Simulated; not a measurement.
# TiAl: a line through an energy map

Aim: follow the energy of TiAl (P4/mmm, No. 123; 2 atoms in the cell) along one coordinate, volume per atom, with the other held at c/a of the conventional cell = 1.566.

Method: DFT PBE, scalar-relativistic, plane waves, PAW.

18 further runs of the same task are left out: 18 set aside as unsound or not needed.

### 1 The starting structure

Symmetry: P4/mmm, No. 123, tetragonal system. Conventional cell: a = 2.822 Å, b = 2.822 Å, c = 4.077 Å, α = 90.00°, β = 90.00°, γ = 90.00°. Ti (site symmetry 4/mmm) is surrounded by 4 Ti at 2.82 Å and 8 Al at 2.85 Å. Around Al (site symmetry 4/mmm) lie 4 Al at 2.82 Å and 8 Ti at 2.85 Å.

Structure file:

```cif
data_structure
_symmetry_space_group_name_H-M 'P4/mmm'
_symmetry_Int_Tables_number 123
_cell_length_a 2.8218
_cell_length_b 2.8218
_cell_length_c 4.0767
_cell_angle_alpha 90.000
_cell_angle_beta 90.000
_cell_angle_gamma 90.000
_cell_volume 32.46
loop_
_atom_site_label
_atom_site_type_symbol
_atom_site_symmetry_multiplicity
_atom_site_Wyckoff_symbol
_atom_site_fract_x
_atom_site_fract_y
_atom_site_fract_z
_atom_site_occupancy
Ti1 Ti 1 a 0.00000 0.00000 0.00000 1
Al1 Al 1 d 0.50000 0.50000 0.50000 1
```

This cell was relaxed beforehand with the same method: volume 16.23 Å³/atom, gap on the mesh none (metal).

### 2 What is varied

The energy is mapped over volume and the cell's shape.

- volume per atom: 7 values from 14.28 to 18.18 Å³
- c/a of the conventional cell: 7 values from 1.281 to 1.630

Nothing else is relaxed (symmetry fixes all fractional coordinates). Energies count from the relaxed crystal. Points are written as (first, second).

### 3 Grid point (14.28 Å³, 1.566)

The input, input.yaml:

```yaml
crystal:
  lattice:
    - [2.6326282649, 0.0, 0.0]
    - [0.0, 2.6326282649, 0.0]
    - [0.0, 0.0, 4.1216428115]
  atoms:
    - { symbol: Ti, position: [0.0, 0.0, 0.0] }
    - { symbol: Al, position: [0.5, 0.5, 0.5] }
basis:
  ecutwfc: 520.0
kpoints:
  mp_grid: { grid: [18, 18, 12] }
hamiltonian:
  xc: pbe
  pseudopotentials: { kind: paw, paw: { folder: soft_1 } }
scf:
  occupations: { method: gaussian, width: 0.15 }
output:
  forces: true
  stress: true
  eigenvalues: true
```

On the command line:

```console
$ dft run input.yaml --threads 1 --pin off --max-ram 2048MiB --backend cpu --events-out ev --progress --plain --runs-dir out
```

The log of the run (excerpt; [...] marks lines left out):

```text
Warning: RAYON_NUM_THREADS=1 ignored (pool sized by the plan → 1); use --threads N
[...]
Pseudopotentials: kind: paw
Pseudopotential: Ti, paw, valence charge 12, recommended cutoff 420 eV (normal), <dir>
Pseudopotential: Al, paw, valence charge 3, recommended cutoff 420 eV (normal), <dir>
Functional definition: PBE
[...]
Crystal: 2 atoms, lattice volume = 28.566 Å³
Basis set: ecut = 520 eV, 763 PW (Γ), exchange–correlation on 40×40×64 points (8 copies of the dense FFT grid, shifted against one another)
Bands: 12, of which v1, the nominal top of the filled ones, is band 8 counted from 1 (7 counted from 0)
Symmetry: 16 space group operations
Space group: P4/mmm (ITA 123), of the structure as read, at distance tolerance 3.1e-5 Å
k-points: 385 of 3888
[...]
SCF iter   1: F=—  HF=-3038.001975 eV  |F-HF|=—  |Δ(HF+E_count)|=         —  Δρ=4.26e-2  dr2=5.95e-1  ethr=3.10e-3  ⟨swp⟩=4.9  Hψ=22963  notcnv=0
[...]
SCF iter   7: F=-3037.748879 eV  HF=-3037.748879 eV  |F-HF|=1.29e-10  |Δ(HF+E_count)|=   2.33e-8  Δρ=2.13e-6  dr2=6.76e-10  ethr=6.67e-10  ⟨swp⟩=5.2  Hψ=19463  notcnv=0
[...]
SCF converged after 7 iterations
Free energy (F): -3037.748879 eV
[...]
E sigma→0 (E₀):  -3037.739435 eV
Entropy (-TS):   -0.018888 eV (-9.444 meV/atom)
Fermi energy:    12.710674 eV
[...]
--- Forces (eV/Å), atoms counted from 1 ---
  atom   1  Ti     0.00000000    -0.00000000     0.00000000
  atom   2  Al     0.00000000     0.00000000     0.00000000
[...]
--- Stress (GPa, compression-positive) ---
       21.417700       0.000000       0.000000
        0.000000      21.417700       0.000000
        0.000000       0.000000      12.805423
  P = ⅓ Tr σ = 18.5469 GPa (185.469 kbar)
--- Band table (eV; the first three rows and the last of 385) ---
  k-point 0: bands = ["-43.5984", "-20.0153", "-19.3763", "-19.3763", "2.9569", "10.3772", "11.5978", "11.6322", "15.4425", "15.4425", "16.8801", "18.8228"]
[...]
```

Wall time 9.2 s (1 thread of Arm Neoverse V1, shared host); peak memory 0.43 GiB.

That is 123 meV/atom from the zero.

### 4 Grid point (14.93 Å³, 1.566)

input.yaml, as its differences from that of step 3:

```diff
@@ -2,5 +2,5 @@
   lattice:
-    - [2.6326282649, 0.0, 0.0]
-    - [0.0, 2.6326282649, 0.0]
-    - [0.0, 0.0, 4.1216428115]
+    - [2.671913462, 0.0, 0.0]
+    - [0.0, 2.671913462, 0.0]
+    - [0.0, 0.0, 4.1831477161]
   atoms:
@@ -21 +21,5 @@
   eigenvalues: true
+  write_density: true
+  write_potential: true
+  elf: true
+  volumetric_format: npy
```

On the command line:

```console
$ dft run input.yaml --threads 1 --pin off --max-ram 2048MiB --backend cpu --events-out ev --progress --plain --runs-dir out
```

The log of the run (excerpt; [...] marks lines left out):

```text
[...]
SCF converged after 7 iterations
Free energy (F): -3037.868164 eV
[...]
E sigma→0 (E₀):  -3037.858490 eV
Entropy (-TS):   -0.019348 eV (-9.674 meV/atom)
Fermi energy:    12.078679 eV
[...]
--- Forces (eV/Å), atoms counted from 1 ---
  atom   1  Ti     0.00000000    -0.00000000     0.00000000
  atom   2  Al     0.00000000     0.00000000     0.00000000
[...]
--- Stress (GPa, compression-positive) ---
       13.910053       0.000000       0.000000
        0.000000      13.910053       0.000000
        0.000000       0.000000       5.619189
  P = ⅓ Tr σ = 11.1464 GPa (111.464 kbar)
--- Band table (eV; the first three rows and the last of 385) ---
  k-point 0: bands = ["-44.3234", "-20.7338", "-20.1488", "-20.1488", "2.5377", "9.8245", "10.9272", "11.0713", "14.6767", "14.6767", "16.0331", "17.8661"]
[...]
```

Wall time 12 s (1 thread of Arm Neoverse V1, shared host); peak memory 0.43 GiB.

Density in a lattice plane of the grid's cell (edges 2.67 and 4.18 Å, at 0.000 of the third edge), which holds Ti.

Values in e/Å³, 12 rows by 8 columns:
```
 8.34  5.53  1.63  0.38  0.25  0.38  1.63  5.53
 2.21  1.38  0.50  0.26  0.23  0.26  0.50  1.38
 0.30  0.26  0.22  0.22  0.22  0.22  0.22  0.26
 0.16  0.17  0.19  0.22  0.23  0.22  0.19  0.17
 0.15  0.16  0.20  0.23  0.24  0.23  0.20  0.16
 0.15  0.17  0.20  0.23  0.25  0.23  0.20  0.17
 0.15  0.16  0.20  0.23  0.24  0.23  0.20  0.16
 0.16  0.17  0.19  0.22  0.23  0.22  0.19  0.17
 0.30  0.26  0.22  0.22  0.22  0.22  0.22  0.26
 2.21  1.38  0.50  0.26  0.23  0.26  0.50  1.38
 8.34  5.53  1.63  0.38  0.25  0.38  1.63  5.53
12.23  8.70  2.75  0.49  0.27  0.49  2.75  8.70
```
Columns run along the first of these edges and rows up along the second, over one cell in 8 and 12 even steps from the bottom left corner. Atoms in the plane (fractional): Ti at (0.00, 0.00).

ELF in the same plane.

Ten even steps from ' ' (0.10) to '@' (0.75):
```
%%@@@@@@%%==::..::..::==%%@@@@@@
@@@@@@%%++::..::--::..::++%%@@@@
@@%%##==::....--==--....::==##%%
==--::..  ..::++**++::..  ..::--
        ..--++**##**++--..      
      ..--++##%%%%%%##++--..    
..::::==++**%%%%@@%%%%**++==::::
----==++**##%%@@@@@@%%##**++==--
====++++**##%%@@@@@@%%##**++++==
====++**####%%@@@@@@%%####**++==
====++++**##%%@@@@@@%%##**++++==
----==++**##%%@@@@@@%%##**++==--
..::::==++**%%%%@@%%%%**++==::::
      ..--++##%%%%%%##++--..    
        ..--++**##**++--..      
==--::..  ..::++**++::..  ..::--
@@%%##==::....--==--....::==##%%
@@@@@@%%++::..::--::..::++%%@@@@
%%@@@@@@%%==::..::..::==%%@@@@@@
**##@@@@%%++::..::..::++%%@@@@##
```
Columns run along the first of these edges and rows up along the second, over one cell in 16 and 20 even steps from the bottom left corner. Atoms in the plane (fractional): Ti at (0.00, 0.00).

Both are smooth fields of the valence electrons: close to the nuclei they are not physical.

Outside the cores ELF peaks at 0.79 beside Al, off the lines to its neighbours, 1.3 Å from Al; 0.70 on the Al–Al line, 1.3 Å from Al; 0.60 between the atoms, 1.9 Å from Ti.

On the map this point reads 63 meV/atom.

### 5 Point (15.58 Å³, 1.566)

input.yaml, as its differences from that of step 4:

```diff
@@ -2,5 +2,5 @@
   lattice:
-    - [2.671913462, 0.0, 0.0]
-    - [0.0, 2.671913462, 0.0]
-    - [0.0, 0.0, 4.1831477161]
+    - [2.7100762081, 0.0, 0.0]
+    - [0.0, 2.7100762081, 0.0]
+    - [0.0, 0.0, 4.2428953114]
   atoms:
@@ -21,5 +21 @@
   eigenvalues: true
-  write_density: true
-  write_potential: true
-  elf: true
-  volumetric_format: npy
```

On the command line:

```console
$ dft run input.yaml --threads 1 --pin off --max-ram 2048MiB --backend cpu --events-out ev --progress --plain --runs-dir out
```

The log of the run (excerpt; [...] marks lines left out):

```text
Warning: RAYON_NUM_THREADS=1 ignored (pool sized by the plan → 1); use --threads N
[...]
[... 4 set-up lines as earlier in the session ...]
[...]
Crystal: 2 atoms, lattice volume = 31.162 Å³
Basis set: ecut = 520 eV, 823 PW (Γ), exchange–correlation on 48×48×64 points (8 copies of the dense FFT grid, shifted against one another)
Bands: 12, of which v1, the nominal top of the filled ones, is band 8 counted from 1 (7 counted from 0)
[... 2 set-up lines as earlier in the session ...]
k-points: 385 of 3888
[...]
SCF iter   1: F=—  HF=-3038.167044 eV  |F-HF|=—  |Δ(HF+E_count)|=         —  Δρ=4.16e-2  dr2=5.93e-1  ethr=3.10e-3  ⟨swp⟩=4.8  Hψ=22953  notcnv=0
[...]
SCF iter   7: F=-3037.933075 eV  HF=-3037.933075 eV  |F-HF|=8.82e-11  |Δ(HF+E_count)|=   2.88e-8  Δρ=2.31e-6  dr2=7.45e-10  ethr=6.67e-10  ⟨swp⟩=5.2  Hψ=19293  notcnv=0
[...]
SCF converged after 7 iterations
Free energy (F): -3037.933075 eV
[...]
E sigma→0 (E₀):  -3037.923152 eV
Entropy (-TS):   -0.019846 eV (-9.923 meV/atom)
Fermi energy:    11.495211 eV
[...]
--- Forces (eV/Å), atoms counted from 1 ---
  atom   1  Ti     0.00000000     0.00000000     0.00000000
  atom   2  Al     0.00000000     0.00000000     0.00000000
[...]
--- Stress (GPa, compression-positive) ---
        7.719976       0.000000       0.000000
        0.000000       7.719976       0.000000
        0.000000       0.000000      -0.205121
  P = ⅓ Tr σ = 5.0783 GPa (50.783 kbar)
--- Band table (eV; the first three rows and the last of 385) ---
  k-point 0: bands = ["-44.9977", "-21.4021", "-20.8626", "-20.8626", "2.1566", "9.3142", "10.3168", "10.5504", "13.9680", "13.9680", "15.2511", "16.9798"]
[...]
```

It took 10 s on 1 thread of Arm Neoverse V1, shared host; peak memory 0.45 GiB.

Energy on the map's scale: 30 meV/atom.

### 6 Changed: eigensolver.kind davidson, ecutwfc left out

input.yaml, as its differences from that of step 5:

```diff
@@ -8,4 +8,2 @@
     - { symbol: Al, position: [0.5, 0.5, 0.5] }
-basis:
-  ecutwfc: 520.0
 kpoints:
@@ -17,5 +15,6 @@
   occupations: { method: gaussian, width: 0.15 }
+  eigensolver: { kind: davidson }
 output:
   forces: true
+  eigenvalues: true
   stress: true
-  eigenvalues: true
```

On the command line:

```console
$ dft run input.yaml --threads 1 --pin off --max-ram 2048MiB --backend cpu --events-out ev --progress --plain --runs-dir out
```

The log of the run (excerpt; [...] marks lines left out):

```text
Warning: RAYON_NUM_THREADS=1 ignored (pool sized by the plan → 1); use --threads N
[...]
[... 4 set-up lines as earlier in the session ...]
[...]
Crystal: 2 atoms, lattice volume = 31.162 Å³
Basis set: ecut = 420 eV, 635 PW (Γ), exchange–correlation on 40×40×60 points (8 copies of the dense FFT grid, shifted against one another)
Bands: 12, of which v1, the nominal top of the filled ones, is band 8 counted from 1 (7 counted from 0)
[... 2 set-up lines as earlier in the session ...]
k-points: 385 of 3888
[...]
SCF iter   1: F=—  HF=-3038.163799 eV  |F-HF|=—  |Δ(HF+E_count)|=         —  Δρ=4.14e-2  dr2=5.88e-1  ethr=3.92e-3  ⟨swp⟩=3.0  Hψ=23468  notcnv=0
[...]
the search or the solves at the SCF's close seem to have found levels that the self-consistency loop had missed (the run counts 4). By its estimate they hold under 1e-12 electrons; where the run keeps them, the occupations were computed again with them
[...]
SCF converged after 7 iterations
Free energy (F): -3037.930956 eV
[...]
E sigma→0 (E₀):  -3037.921032 eV
Entropy (-TS):   -0.019847 eV (-9.924 meV/atom)
Fermi energy:    11.495567 eV
[...]
--- Forces (eV/Å), atoms counted from 1 ---
  atom   1  Ti    -0.00000000     0.00000000     0.00000000
  atom   2  Al     0.00000000     0.00000000     0.00000000
[...]
--- Stress (GPa, compression-positive) ---
        7.735360       0.000000       0.000000
        0.000000       7.735360       0.000000
        0.000000       0.000000      -0.195227
  P = ⅓ Tr σ = 5.0918 GPa (50.918 kbar)
--- Band table (eV; the first three rows and the last of 385) ---
  k-point 0: bands = ["-44.9971", "-21.4019", "-20.8622", "-20.8622", "2.1570", "9.3145", "10.3179", "10.5506", "13.9681", "13.9681", "15.2514", "16.9801"]
[...]
```

It took 11 s on 1 thread of Arm Neoverse V1, shared host; peak memory 0.36 GiB.

```csv
run,ending,energy change,pressure (GPa),gap (eV),force (eV/Å),cycles,time
step 5,converged,0,5.1,0.00,0.00,7,10 s
variant,converged,+1.1 meV/atom,5.1,0.00,0.00,7,11 s
```

Changing the solver and cutoff moves the energy by +1.1 meV/atom.

(Continued in part 2 of 2.)
